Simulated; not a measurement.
# CH2AlFO: single points with varied inputs, part 2 of 2

Gaussian basis; the settings change from run to run. Earlier steps stand in the parts before.

## (7) wB97X-V/def2-SVPD

Options: charge +1, multiplicity 2, atoms shaken by 0.03 Å, finite nuclei.

in.yaml reads:

```yaml
crystal:
  periodic: [false, false, false]
  atoms:
    - {symbol: F, position_ang: [0.788685, -0.943153, 1.407852]}
    - {symbol: C, position_ang: [0.779914, -0.262426, 0.241260]}
    - {symbol: O, position_ang: [-0.201702, -0.790225, -0.645567]}
    - {symbol: Al, position_ang: [-0.824705, 0.684551, -0.301620]}
    - {symbol: H, position_ang: [1.724489, -0.165048, -0.136519]}
    - {symbol: H, position_ang: [-2.217032, 1.448890, -0.593173]}
basis:
  gaussian: {orbitals: def2-SVPD, nuclear_model: gaussian}
total_charge: 1
magnetization: {spin_polarized: true, initial_magnetization: 1}
hamiltonian: {xc: {name: wB97X-V}}
output: {forces: true}
```

Launch:

```sh
$ dft run in.yaml --threads 2 --pin off --events-out ev --progress --plain --max-ram 4352MiB
```

Log:

```text
Functional definition: wB97X-V
  name "wB97X-V"
  cite "Mardirossian & Head-Gordon, Phys. Chem. Chem. Phys. 16, 9904 (2014) doi:10.1039/C3CP54374A"
  cite "Becke, J. Chem. Phys. 107, 8554 (1997) doi:10.1063/1.475007"
  cite "Vydrov & Van Voorhis, J. Chem. Phys. 133, 244103 (2010) doi:10.1063/1.3521275"
  parameter omega = 0.3/bohr
  parameter cx = 0.167
  parameter cx1 = 0.603
  parameter cx2 = 1.194
  parameter css0 = 0.556
  parameter css1 = -0.257
  parameter cos0 = 1.219
  parameter cos1 = -1.850
  parameter b = 6.0
  parameter c = 0.01
  exchange = spin_sum(e_x_unif_sr(omega)*poly(b97_u_x, 1 - cx, cx1, cx2)) + cx*exact_x_sr(omega) + exact_x_lr(omega)
  correlation = spin_sum(e_c_pw_same_spin*poly(b97_u_same, css0, css1))
      + integral(e_c_pw_opposite_spin*poly(b97_u_opposite, cos0, cos1)) + vv10(b, c)
905 factors; their error is unknown
357 factors; integrals over basis functions are off by at most 2.0e-5 eV
mean field evaluation 1: about -12397.5291 eV, gradient 5.7e1 eV
mean field evaluation 2: about -12382.6573 eV, gradient 8.6e1 eV
mean field evaluation 4: about -12410.7560 eV, gradient 7.2e0 eV
mean field evaluation 8: about -12410.9779 eV, gradient 2.6e-1 eV
mean field evaluation 16: about -12411.0075 eV, gradient 7.7e-4 eV
mean field -12411.00748837 eV, -456.0961127146 hartree, gradient 3.8e-5 eV, S^2 0.753350; 0 other end points of the search recorded, 0 dependent functions left out
the calculation of the forces begins
reference -12411.00748604 eV, -456.0961126289 hartree; 19, 18 occupied and 87, 88 virtual orbitals, 905 factors
Total energy: -12411.00748604 eV, -456.0961126289 hartree
Atom 0 at     0.788685    -0.943153     1.407852 Å, force    -0.066932     1.351479    -1.083265 eV/Å
Atom 1 at     0.779914    -0.262426     0.241260 Å, force    -2.607771    -5.025080     1.473225 eV/Å
Atom 2 at    -0.201702    -0.790225    -0.645567 Å, force     3.066986    -1.096549     1.031098 eV/Å
Atom 3 at    -0.824705     0.684551    -0.301620 Å, force    -4.657624     3.909087    -0.545189 eV/Å
Atom 4 at     1.724489    -0.165048    -0.136519 Å, force     3.285182     0.958594    -1.219452 eV/Å
Atom 5 at    -2.217032     1.448890    -0.593173 Å, force     0.980159    -0.097531     0.343583 eV/Å
Dipole moment:    -0.185656     0.956252    -0.295243 e Å
```

It took 11 s on 2 threads of Arm Neoverse V1, shared host.

Largest force 6.105 eV/Å, ⟨S²⟩ 0.753.

## (8) HSE06/def2-mTZVP

Set apart from the defaults: atoms shaken by 0.08 Å, D3(BJ) dispersion.

in.yaml reads:

```yaml
crystal:
  periodic: [false, false, false]
  atoms:
    - {symbol: F, position_ang: [0.693803, -0.952074, 1.405093]}
    - {symbol: C, position_ang: [0.673241, -0.150028, 0.378750]}
    - {symbol: O, position_ang: [-0.312653, -0.939793, -0.620801]}
    - {symbol: Al, position_ang: [-0.899687, 0.588583, -0.304200]}
    - {symbol: H, position_ang: [1.675833, -0.206828, -0.204499]}
    - {symbol: H, position_ang: [-2.006476, 1.513757, -0.611600]}
basis:
  gaussian: {orbitals: def2-mTZVP}
hamiltonian: {xc: {name: HSE06}, dispersion: d3bj}
output: {forces: true}
```

Launched as before.

Log:

```text
Functional definition: HSE06
  name "HSE06"
  cite "Heyd, Scuseria & Ernzerhof, J. Chem. Phys. 118, 8207 (2003) doi:10.1063/1.1564060"
  cite "Krukau, Vydrov, Izmaylov & Scuseria, J. Chem. Phys. 125, 224106 (2006) doi:10.1063/1.2404663"
  cite "Heyd & Scuseria, J. Chem. Phys. 120, 7274 (2004) doi:10.1063/1.1668634"
  cite "Ernzerhof & Perdew, J. Chem. Phys. 109, 3313 (1998) doi:10.1063/1.476928"
  cite "Perdew, Burke & Ernzerhof, Phys. Rev. Lett. 77, 3865 (1996) doi:10.1103/PhysRevLett.77.3865"
  parent pbe
  parameter a = 0.25
  parameter omega = 0.11/bohr
  # The whole range is PBE's own exchange, as in plane waves. The composition of these papers is wPBEh.
  exchange = pbe_x - a*pbe_x_sr(omega) + a*exact_x_sr(omega)
  correlation = pbe_c
797 factors; integrals over basis functions are off by at most 9.4e-4 eV
84 factors; integrals over basis functions are off by at most 4.9e-7 eV
mean field evaluation 1: about -12414.3272 eV, gradient 6.1e1 eV
mean field evaluation 2: about -12335.9008 eV, gradient 1.8e2 eV
mean field evaluation 4: about -12420.8077 eV, gradient 1.6e1 eV
mean field evaluation 8: about -12421.3946 eV, gradient 9.1e-1 eV
mean field evaluation 16: about -12421.3966 eV, gradient 1.3e-4 eV
mean field -12421.39662412 eV, -456.4779064115 hartree, gradient 2.9e-5 eV, S^2 0.000000; 0 other end points of the search recorded, 0 dependent functions left out
the calculation of the forces begins
reference -12421.39666252 eV, -456.4779078227 hartree; 19, 19 occupied and 71, 71 virtual orbitals, 797 factors
Total energy: -12421.45044922 eV, -456.4798844472 hartree
Atom 0 at     0.693803    -0.952074     1.405093 Å, force     0.636802    -0.637413     2.467062 eV/Å
Atom 1 at     0.673241    -0.150028     0.378750 Å, force     0.987064    -1.399817    -3.801135 eV/Å
Atom 2 at    -0.312653    -0.939793    -0.620801 Å, force     0.858180     0.515618     0.125189 eV/Å
Atom 3 at    -0.899687     0.588583    -0.304200 Å, force     0.143172     0.049041     0.181402 eV/Å
Atom 4 at     1.675833    -0.206828    -0.204499 Å, force    -1.356869     0.387994     1.318981 eV/Å
Atom 5 at    -2.006476     1.513757    -0.611600 Å, force    -1.268349     1.084577    -0.291499 eV/Å
Dipole moment:    -0.208746     0.663127    -0.087108 e Å
```

Wall time 1.9 s (2 threads of Arm Neoverse V1, shared host).

Largest force 4.169 eV/Å, dipole 3.37 D.

## (9) wB97X-V/pcseg-2

Options: unrestricted orbitals, relativity set to scalar.

in.yaml reads:

```yaml
crystal:
  periodic: [false, false, false]
  atoms:
    - {symbol: F, position_ang: [0.791734, -0.939645, 1.414545]}
    - {symbol: C, position_ang: [0.724761, -0.236132, 0.238809]}
    - {symbol: O, position_ang: [-0.160074, -0.851260, -0.689279]}
    - {symbol: Al, position_ang: [-0.867168, 0.663071, -0.271690]}
    - {symbol: H, position_ang: [1.743403, -0.137028, -0.139451]}
    - {symbol: H, position_ang: [-2.190657, 1.436994, -0.599034]}
basis:
  gaussian: {orbitals: pcseg-2}
magnetization: {spin_polarized: true, initial_magnetization: 0}
hamiltonian: {xc: {name: wB97X-V}, pseudopotentials: {relativity: scalar}}
```

Same command.

Log:

```text
Functional definition: wB97X-V
  name "wB97X-V"
  cite "Mardirossian & Head-Gordon, Phys. Chem. Chem. Phys. 16, 9904 (2014) doi:10.1039/C3CP54374A"
  cite "Becke, J. Chem. Phys. 107, 8554 (1997) doi:10.1063/1.475007"
  cite "Vydrov & Van Voorhis, J. Chem. Phys. 133, 244103 (2010) doi:10.1063/1.3521275"
  parameter omega = 0.3/bohr
  parameter cx = 0.167
  parameter cx1 = 0.603
  parameter cx2 = 1.194
  parameter css0 = 0.556
  parameter css1 = -0.257
  parameter cos0 = 1.219
  parameter cos1 = -1.850
  parameter b = 6.0
  parameter c = 0.01
  exchange = spin_sum(e_x_unif_sr(omega)*poly(b97_u_x, 1 - cx, cx1, cx2)) + cx*exact_x_sr(omega) + exact_x_lr(omega)
  correlation = spin_sum(e_c_pw_same_spin*poly(b97_u_same, css0, css1))
      + integral(e_c_pw_opposite_spin*poly(b97_u_opposite, cos0, cos1)) + vv10(b, c)
836 factors; their error is unknown
185 factors; integrals over basis functions are off by at most 1.2e-5 eV
mean field evaluation 1: about -12438.2326 eV, gradient 3.8e1 eV
mean field evaluation 2: about -12433.8247 eV, gradient 5.4e1 eV
mean field evaluation 4: about -12443.8825 eV, gradient 2.9e0 eV
mean field evaluation 8: about -12443.9118 eV, gradient 5.7e-2 eV
mean field evaluation 16: about -12443.9305 eV, gradient 7.3e-5 eV
mean field -12443.93053825 eV, -457.3060124817 hartree, gradient 7.3e-5 eV, S^2 0.000000; 0 other end points of the search recorded, 0 dependent functions left out
reference -12443.93053605 eV, -457.3060124009 hartree; 19, 19 occupied and 133, 133 virtual orbitals, 836 factors
Total energy: -12443.93053605 eV, -457.3060124009 hartree
Relativity: scalar
```

Run time: 11 s. Hardware: 2 threads of Arm Neoverse V1, shared host; peak memory 0.47 GiB.

⟨S²⟩ 0.000.

## (10) wB97X-V/def2-mTZVP

Options: atoms shaken by 0.03 Å, high accuracy.

in.yaml reads:

```yaml
crystal:
  periodic: [false, false, false]
  atoms:
    - {symbol: F, position_ang: [0.742754, -0.959289, 1.483671]}
    - {symbol: C, position_ang: [0.776366, -0.203080, 0.239524]}
    - {symbol: O, position_ang: [-0.172480, -0.865705, -0.712773]}
    - {symbol: Al, position_ang: [-0.889414, 0.634475, -0.330052]}
    - {symbol: H, position_ang: [1.729685, -0.116219, -0.182053]}
    - {symbol: H, position_ang: [-2.137213, 1.390176, -0.626105]}
basis:
  gaussian: {orbitals: def2-mTZVP}
hamiltonian: {xc: {name: wB97X-V}}
accuracy: high
```

The command is unchanged.

Log:

```text
Functional definition: wB97X-V
  name "wB97X-V"
  cite "Mardirossian & Head-Gordon, Phys. Chem. Chem. Phys. 16, 9904 (2014) doi:10.1039/C3CP54374A"
  cite "Becke, J. Chem. Phys. 107, 8554 (1997) doi:10.1063/1.475007"
  cite "Vydrov & Van Voorhis, J. Chem. Phys. 133, 244103 (2010) doi:10.1063/1.3521275"
  parameter omega = 0.3/bohr
  parameter cx = 0.167
  parameter cx1 = 0.603
  parameter cx2 = 1.194
  parameter css0 = 0.556
  parameter css1 = -0.257
  parameter cos0 = 1.219
  parameter cos1 = -1.850
  parameter b = 6.0
  parameter c = 0.01
  exchange = spin_sum(e_x_unif_sr(omega)*poly(b97_u_x, 1 - cx, cx1, cx2)) + cx*exact_x_sr(omega) + exact_x_lr(omega)
  correlation = spin_sum(e_c_pw_same_spin*poly(b97_u_same, css0, css1))
      + integral(e_c_pw_opposite_spin*poly(b97_u_opposite, cos0, cos1)) + vv10(b, c)
1795 factors; integrals over basis functions are off by at most 3.7e-9 eV
346 factors; integrals over basis functions are off by at most 2.0e-9 eV
mean field evaluation 1: about -12422.6498 eV, gradient 5.4e1 eV
mean field evaluation 2: about -12418.0974 eV, gradient 7.7e1 eV
mean field evaluation 4: about -12428.1288 eV, gradient 4.2e0 eV
mean field evaluation 8: about -12428.2676 eV, gradient 2.6e-1 eV
mean field evaluation 16: about -12428.2679 eV, gradient 2.2e-4 eV
mean field -12428.26793776 eV, -456.7304225300 hartree, gradient 3.7e-8 eV, S^2 0.000000; 0 other end points of the search recorded, 0 dependent functions left out
reference -12428.26793758 eV, -456.7304225236 hartree; 19, 19 occupied and 71, 71 virtual orbitals, 1795 factors
Total energy: -12428.26793758 eV, -456.7304225236 hartree
```

Wall time 29 s (2 threads of Arm Neoverse V1, shared host).

## (11) All runs side by side

```
                level  charge  multiplicity  geometry  functions  energy (eV)   time
     PBE/x2c-TZVPPall       0             1   relaxed        163   -12438.791    6 s
B2GP-PLYP/aug-cc-pVDZ       0             1    shaken        114   -12419.491  3.5 s
    CAM-B3LYP/cc-pVDZ       0             1   relaxed         70   -12427.468    2 s
        RPBE/def2-SVP       0             1    scaled         70   -12420.322    1 s
        SVWN5/pcseg-2       0             1    shaken        152   -12361.151    6 s
    wB97X-V/def2-SVPD       1             2    shaken        106   -12411.007   11 s
     HSE06/def2-mTZVP       0             1    shaken         90   -12421.450  1.9 s
      wB97X-V/pcseg-2       0             1   relaxed        152   -12443.931   11 s
   wB97X-V/def2-mTZVP       0             1    shaken         90   -12428.268   29 s
```

## (12) Summary of results

This closing draws on all 2 parts.

| quantity | value |
| --- | --- |
| runs | 9 |
| quickest | RPBE/def2-SVP, 1 s |
| slowest | wB97X-V/def2-mTZVP, 29 s |
| spread of total energies, same state and geometry | 16.5 eV |

**Reading.** Run time spans a factor of 29, from RPBE/def2-SVP to wB97X-V/def2-mTZVP. The jobs differ in tasks and options as well as level. Some of these runs are scalar-relativistic and others not, which shifts the totals of all-electron atoms past neon by eV; core potentials, where a basis has them, take the core out of the total altogether.
